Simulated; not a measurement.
# C₄H₉NSi: single points with varied inputs, part 2 of 2

Gaussian basis; the settings change from run to run. Earlier steps stand in the parts before.

## (6) RPBE/def2-mTZVPP

This run has multiplicity 3, restricted open-shell orbitals, density fitting with def2-universal-jkfit.

in.yaml

```yaml
crystal:
  periodic: [false, false, false]
  atoms:
    - {symbol: C, position_ang: [-1.680870, -1.362353, -0.348323]}
    - {symbol: C, position_ang: [-0.847972, -0.381955, -0.691505]}
    - {symbol: N, position_ang: [0.294175, -0.008605, 0.008605]}
    - {symbol: Si, position_ang: [1.048191, -1.137889, 1.111089]}
    - {symbol: C, position_ang: [0.779509, 1.289060, -0.132155]}
    - {symbol: C, position_ang: [0.132326, 2.330426, -0.653266]}
    - {symbol: H, position_ang: [-1.586431, -1.915401, 0.579875]}
    - {symbol: H, position_ang: [-2.493135, -1.636344, -1.006987]}
    - {symbol: H, position_ang: [-1.002006, 0.177417, -1.610533]}
    - {symbol: H, position_ang: [1.174423, -2.452394, 0.438328]}
    - {symbol: H, position_ang: [2.372018, -0.557722, 1.442162]}
    - {symbol: H, position_ang: [0.267860, -1.314761, 2.364352]}
    - {symbol: H, position_ang: [1.796543, 1.411400, 0.227784]}
    - {symbol: H, position_ang: [-0.898282, 2.281143, -0.980065]}
    - {symbol: H, position_ang: [0.643633, 3.277968, -0.749361]}
basis:
  gaussian: {orbitals: def2-mTZVPP, fitting: {mean_field: def2-universal-jkfit}}
magnetization: {spin_polarized: false, initial_magnetization: 2}
hamiltonian: {xc: {name: RPBE}}
```

Run with:

```
$ dft run in.yaml --threads 2 --pin off --events-out ev --progress --plain --max-ram 32768MiB --backend cpu
```

Output, shortened:

```text
Functional definition: RPBE
  name "RPBE"
  cite "Hammer, Hansen & Nørskov, Phys. Rev. B 59, 7413 (1999) doi:10.1103/PhysRevB.59.7413"
  cite "Perdew, Burke & Ernzerhof, Phys. Rev. Lett. 77, 3865 (1996) doi:10.1103/PhysRevLett.77.3865"
[...]
667 factors; integrals over basis functions are off by at most 4.0e-1 eV
[...]
mean field -13659.25715610 eV, -501.9684419096 hartree, gradient 1.7e-5 eV, S^2 2.000000; 8 other end points of the search recorded, 0 dependent functions left out
reference -13659.25720574 eV, -501.9684437339 hartree; 28, 26 occupied and 144, 146 virtual orbitals, 667 factors
Total energy: -13659.25720574 eV, -501.9684437339 hartree
```

It took 30 s on 2 threads, shared host; peak memory 0.35 GiB.

## (7) B3LYP/def2-mTZVPP

Options: atoms shaken by 0.08 Å, density fitting with def2-universal-jkfit, D3(BJ) with three-body dispersion, the search for lower states set to light.

in.yaml

```yaml
crystal:
  periodic: [false, false, false]
  atoms:
    - {symbol: C, position_ang: [-1.662145, -1.410360, -0.378325]}
    - {symbol: C, position_ang: [-0.821870, -0.360171, -0.540236]}
    - {symbol: N, position_ang: [0.332668, 0.129154, 0.020543]}
    - {symbol: Si, position_ang: [1.151607, -1.129373, 1.248366]}
    - {symbol: C, position_ang: [0.704598, 1.411084, -0.184678]}
    - {symbol: C, position_ang: [0.164299, 2.462108, -0.678479]}
    - {symbol: H, position_ang: [-1.690392, -2.092150, 0.632154]}
    - {symbol: H, position_ang: [-2.453200, -1.545240, -0.955425]}
    - {symbol: H, position_ang: [-0.921390, 0.210919, -1.650673]}
    - {symbol: H, position_ang: [1.170871, -2.350111, 0.485511]}
    - {symbol: H, position_ang: [2.436171, -0.605172, 1.266244]}
    - {symbol: H, position_ang: [0.124050, -1.364892, 2.302823]}
    - {symbol: H, position_ang: [1.848104, 1.270990, 0.188394]}
    - {symbol: H, position_ang: [-0.773863, 2.152122, -0.904237]}
    - {symbol: H, position_ang: [0.649020, 3.269459, -0.690453]}
basis:
  gaussian: {orbitals: def2-mTZVPP, fitting: {mean_field: def2-universal-jkfit}}
hamiltonian: {xc: {name: B3LYP}, dispersion: d3bjatm}
scf: {lower_state_search: light}
output: {forces: true}
```

The command is unchanged.

Output, shortened:

```text
Functional definition: B3LYP
  name "B3LYP"
  cite "Stephens, Devlin, Chabalowski & Frisch, J. Phys. Chem. 98, 11623 (1994) doi:10.1021/j100096a001"
  cite "Becke, Phys. Rev. A 38, 3098 (1988) doi:10.1103/PhysRevA.38.3098"
  cite "Lee, Yang & Parr, Phys. Rev. B 37, 785 (1988) doi:10.1103/PhysRevB.37.785"
  cite "Vosko, Wilk & Nusair, Can. J. Phys. 58, 1200 (1980) doi:10.1139/p80-159"
[...]
667 factors; integrals over basis functions are off by at most 4.0e-1 eV
[...]
mean field -13661.06952223 eV, -502.0350451364 hartree, gradient 4.5e-5 eV, S^2 0.000000; 0 other end points of the search recorded, 0 dependent functions left out
[...]
reference -13661.06982581 eV, -502.0350562927 hartree; 27, 27 occupied and 145, 145 virtual orbitals, 667 factors
Total energy: -13661.71173750 eV, -502.0586461121 hartree
[...]
Atom 5 at     0.164299     2.462108    -0.678479 Å, force    -2.630523    -4.925301     0.217310 eV/Å
Atom 6 at    -1.690392    -2.092150     0.632154 Å, force     0.298011     1.761355    -2.516343 eV/Å
Atom 7 at    -2.453200    -1.545240    -0.955425 Å, force    -3.129368    -0.575762    -2.826819 eV/Å
Atom 8 at    -0.921390     0.210919    -1.650673 Å, force    -0.333880    -1.396427     2.866456 eV/Å
Atom 9 at     1.170871    -2.350111     0.485511 Å, force     0.106647    -0.681420    -0.324497 eV/Å
Atom 10 at     2.436171    -0.605172     1.266244 Å, force     1.774191     0.765570     0.936889 eV/Å
Atom 11 at     0.124050    -1.364892     2.302823 Å, force     0.722614     0.348617     0.353393 eV/Å
Atom 12 at     1.848104     1.270990     0.188394 Å, force    -2.139511     1.906594    -0.871677 eV/Å
Atom 13 at    -0.773863     2.152122    -0.904237 Å, force    -3.364770     1.012538    -1.259233 eV/Å
Atom 14 at     0.649020     3.269459    -0.690453 Å, force     3.113167     6.573071    -0.615769 eV/Å
Dipole moment:     0.277092    -0.229196     0.348612 e Å
```

Run time: 4.2 s. Hardware: 2 threads, shared host; peak memory 0.31 GiB.

Largest force 8.541 eV/Å, dipole 2.41 D.

## (8) BLYP/cc-pVDZ

Set apart from the defaults: D3(BJ) with three-body dispersion.

in.yaml

```yaml
crystal:
  periodic: [false, false, false]
  atoms:
    - {symbol: C, position_ang: [-1.680870, -1.362353, -0.348323]}
    - {symbol: C, position_ang: [-0.847972, -0.381955, -0.691505]}
    - {symbol: N, position_ang: [0.294175, -0.008605, 0.008605]}
    - {symbol: Si, position_ang: [1.048191, -1.137889, 1.111089]}
    - {symbol: C, position_ang: [0.779509, 1.289060, -0.132155]}
    - {symbol: C, position_ang: [0.132326, 2.330426, -0.653266]}
    - {symbol: H, position_ang: [-1.586431, -1.915401, 0.579875]}
    - {symbol: H, position_ang: [-2.493135, -1.636344, -1.006987]}
    - {symbol: H, position_ang: [-1.002006, 0.177417, -1.610533]}
    - {symbol: H, position_ang: [1.174423, -2.452394, 0.438328]}
    - {symbol: H, position_ang: [2.372018, -0.557722, 1.442162]}
    - {symbol: H, position_ang: [0.267860, -1.314761, 2.364352]}
    - {symbol: H, position_ang: [1.796543, 1.411400, 0.227784]}
    - {symbol: H, position_ang: [-0.898282, 2.281143, -0.980065]}
    - {symbol: H, position_ang: [0.643633, 3.277968, -0.749361]}
basis:
  gaussian: {orbitals: cc-pVDZ}
hamiltonian: {xc: {name: BLYP}, dispersion: d3bjatm}
```

Same command.

Output:

```text
Functional definition: BLYP
  name "BLYP"
  cite "Becke, Phys. Rev. A 38, 3098 (1988) doi:10.1103/PhysRevA.38.3098"
  cite "Lee, Yang & Parr, Phys. Rev. B 37, 785 (1988) doi:10.1103/PhysRevB.37.785"
  parameter beta = 0.0042
  parameter a = 0.04918
  parameter b = 0.132
  parameter c = 0.2533
  parameter d = 0.349
  exchange = b88_x(beta = beta)
  correlation = lyp_c(a = a, b = b, c = c, d = d)
1678 factors; their error is unknown
mean field evaluation 1: about -13645.4597 eV, gradient 6.9e1 eV
mean field evaluation 2: about -13626.0536 eV, gradient 1.1e2 eV
mean field evaluation 4: about -13657.8373 eV, gradient 1.4e1 eV
mean field evaluation 8: about -13658.2650 eV, gradient 3.1e-1 eV
mean field evaluation 16: about -13658.2075 eV, gradient 1.6e-3 eV
mean field -13658.20745815 eV, -501.9298662216 hartree, gradient 3.4e-5 eV, S^2 0.000000; 0 other end points of the search recorded, 0 dependent functions left out
reference -13658.20783354 eV, -501.9298800169 hartree; 27, 27 occupied and 106, 106 virtual orbitals, 1678 factors
Total energy: -13659.00113787 eV, -501.9590334133 hartree
```

It took 5.5 s on 2 threads, shared host.

## (9) wPBEh/def2-mTZVPP

Options: the search for lower states set to light.

in.yaml, as its differences from that of step 8:

```diff
@@ -19,3 +19,4 @@
 basis:
-  gaussian: {orbitals: cc-pVDZ}
-hamiltonian: {xc: {name: BLYP}, dispersion: d3bjatm}
+  gaussian: {orbitals: def2-mTZVPP}
+hamiltonian: {xc: {name: wPBEh}}
+scf: {lower_state_search: light}
```

The command is unchanged.

Output, shortened:

```text
Functional definition: wPBEh
  name "wPBEh"
  cite "Heyd, Scuseria & Ernzerhof, J. Chem. Phys. 118, 8207 (2003) doi:10.1063/1.1564060"
  cite "Krukau, Vydrov, Izmaylov & Scuseria, J. Chem. Phys. 125, 224106 (2006) doi:10.1063/1.2404663"
  cite "Heyd & Scuseria, J. Chem. Phys. 120, 7274 (2004) doi:10.1063/1.1668634"
  cite "Ernzerhof & Perdew, J. Chem. Phys. 109, 3313 (1998) doi:10.1063/1.476928"
  cite "Perdew, Burke & Ernzerhof, Phys. Rev. Lett. 77, 3865 (1996) doi:10.1103/PhysRevLett.77.3865"
  parent pbe
[...]
1670 factors; their error is unknown
131 factors; integrals over basis functions are off by at most 3.1e-7 eV
[...]
mean field -13653.93214845 eV, -501.7727514880 hartree, gradient 3.9e-5 eV, S^2 0.000000; 0 other end points of the search recorded, 0 dependent functions left out
reference -13653.93219402 eV, -501.7727531627 hartree; 27, 27 occupied and 145, 145 virtual orbitals, 1670 factors
Total energy: -13653.93219402 eV, -501.7727531627 hartree
```

It took 13 s on 2 threads, shared host; peak memory 0.39 GiB.

## (10) SVWN5/pcseg-2

in.yaml, as its differences from that of step 9:

```diff
@@ -19,4 +19,4 @@
 basis:
-  gaussian: {orbitals: def2-mTZVPP}
-hamiltonian: {xc: {name: wPBEh}}
-scf: {lower_state_search: light}
+  gaussian: {orbitals: pcseg-2}
+hamiltonian: {xc: {name: SVWN5}}
+output: {forces: true}
```

Launched as before.

Output, shortened:

```text
Functional definition: SVWN5
  name "SVWN5"
  cite "Dirac, Proc. Camb. Phil. Soc. 26, 376 (1930) doi:10.1017/S0305004100016108"
  cite "Slater, Phys. Rev. 81, 385 (1951) doi:10.1103/PhysRev.81.385"
  cite "Vosko, Wilk & Nusair, Can. J. Phys. 58, 1200 (1980) doi:10.1139/p80-159"
[...]
1518 factors; their error is unknown
[...]
mean field -13580.33336550 eV, -499.0680461017 hartree, gradient 1.7e-5 eV, S^2 0.000000; 0 other end points of the search recorded, 0 dependent functions left out
[...]
reference -13580.33342374 eV, -499.0680482417 hartree; 27, 27 occupied and 283, 283 virtual orbitals, 1518 factors
Total energy: -13580.33342374 eV, -499.0680482417 hartree
Atom 0 at    -1.680870    -1.362353    -0.348323 Å, force     0.173940     0.115705    -0.045984 eV/Å
Atom 1 at    -0.847972    -0.381955    -0.691505 Å, force     0.345591    -0.012736     0.425315 eV/Å
[...]
Atom 5 at     0.132326     2.330426    -0.653266 Å, force     0.082951    -0.212256     0.043837 eV/Å
Atom 6 at    -1.586431    -1.915401     0.579875 Å, force     0.058880    -0.164949     0.320096 eV/Å
Atom 7 at    -2.493135    -1.636344    -1.006987 Å, force    -0.244184    -0.084742    -0.200226 eV/Å
Atom 8 at    -1.002006     0.177417    -1.610533 Å, force    -0.024282     0.261837    -0.295014 eV/Å
Atom 9 at     1.174423    -2.452394     0.438328 Å, force    -0.013129    -0.144182    -0.098110 eV/Å
Atom 10 at     2.372018    -0.557722     1.442162 Å, force     0.133995     0.106846     0.016242 eV/Å
Atom 11 at     0.267860    -1.314761     2.364352 Å, force    -0.098245    -0.016171     0.135510 eV/Å
Atom 12 at     1.796543     1.411400     0.227784 Å, force     0.345389     0.009733     0.142861 eV/Å
Atom 13 at    -0.898282     2.281143    -0.980065 Å, force    -0.345097    -0.050912    -0.092509 eV/Å
Atom 14 at     0.643633     3.277968    -0.749361 Å, force     0.158695     0.278205    -0.033920 eV/Å
Dipole moment:     0.092840    -0.070364     0.036205 e Å
```

It took 6 s on 2 threads, shared host; peak memory 0.46 GiB.

Largest force 0.548 eV/Å, dipole 0.59 D.

## (11) All runs side by side

| level | charge | multiplicity | geometry | functions | energy (eV) | time |
| --- | --- | --- | --- | --- | --- | --- |
| wB97X-V/pcseg-2 | 0 | 1 | scaled, point charge | 310 | -13644.925 | 33 s |
| r2SCAN50/def2-SVPD | 0 | 1 | shaken | 196 | -13648.791 | 15 s |
| BHLYP/6-31G | 1 | 2 | relaxed | 76 | -13647.274 | 7.5 s |
| PBE0-DH/def2-TZVP | 0 | 1 | shaken | 246 | -13651.838 | 26 s |
| RPBE/def2-mTZVPP | 0 | 3 | relaxed | 172 | -13659.257 | 30 s |
| B3LYP/def2-mTZVPP | 0 | 1 | shaken | 172 | -13661.712 | 4.2 s |
| BLYP/cc-pVDZ | 0 | 1 | relaxed | 133 | -13659.001 | 5.5 s |
| wPBEh/def2-mTZVPP | 0 | 1 | relaxed | 172 | -13653.932 | 13 s |
| SVWN5/pcseg-2 | 0 | 1 | relaxed | 310 | -13580.333 | 6 s |

## (12) Outcome

This closing draws on all 2 parts.

| quantity | value |
| --- | --- |
| runs | 9 |
| quickest | B3LYP/def2-mTZVPP, 4.2 s |
| slowest | wB97X-V/pcseg-2, 33 s |
| spread of total energies, same state and geometry | 78.7 eV |

What this shows: wB97X-V/pcseg-2 took 8 times as long as B3LYP/def2-mTZVPP. The jobs differ in tasks and options as well as level. Total energies at one charge and spin differ by 79 eV between levels, so only differences within one level mean anything. At the PBE0-D4/def2-TZVP geometry and in the same state, runs without warnings or point charges leave forces up to 0.55 eV/Å (SVWN5/pcseg-2), against 8.5 eV/Å where the atoms were moved.
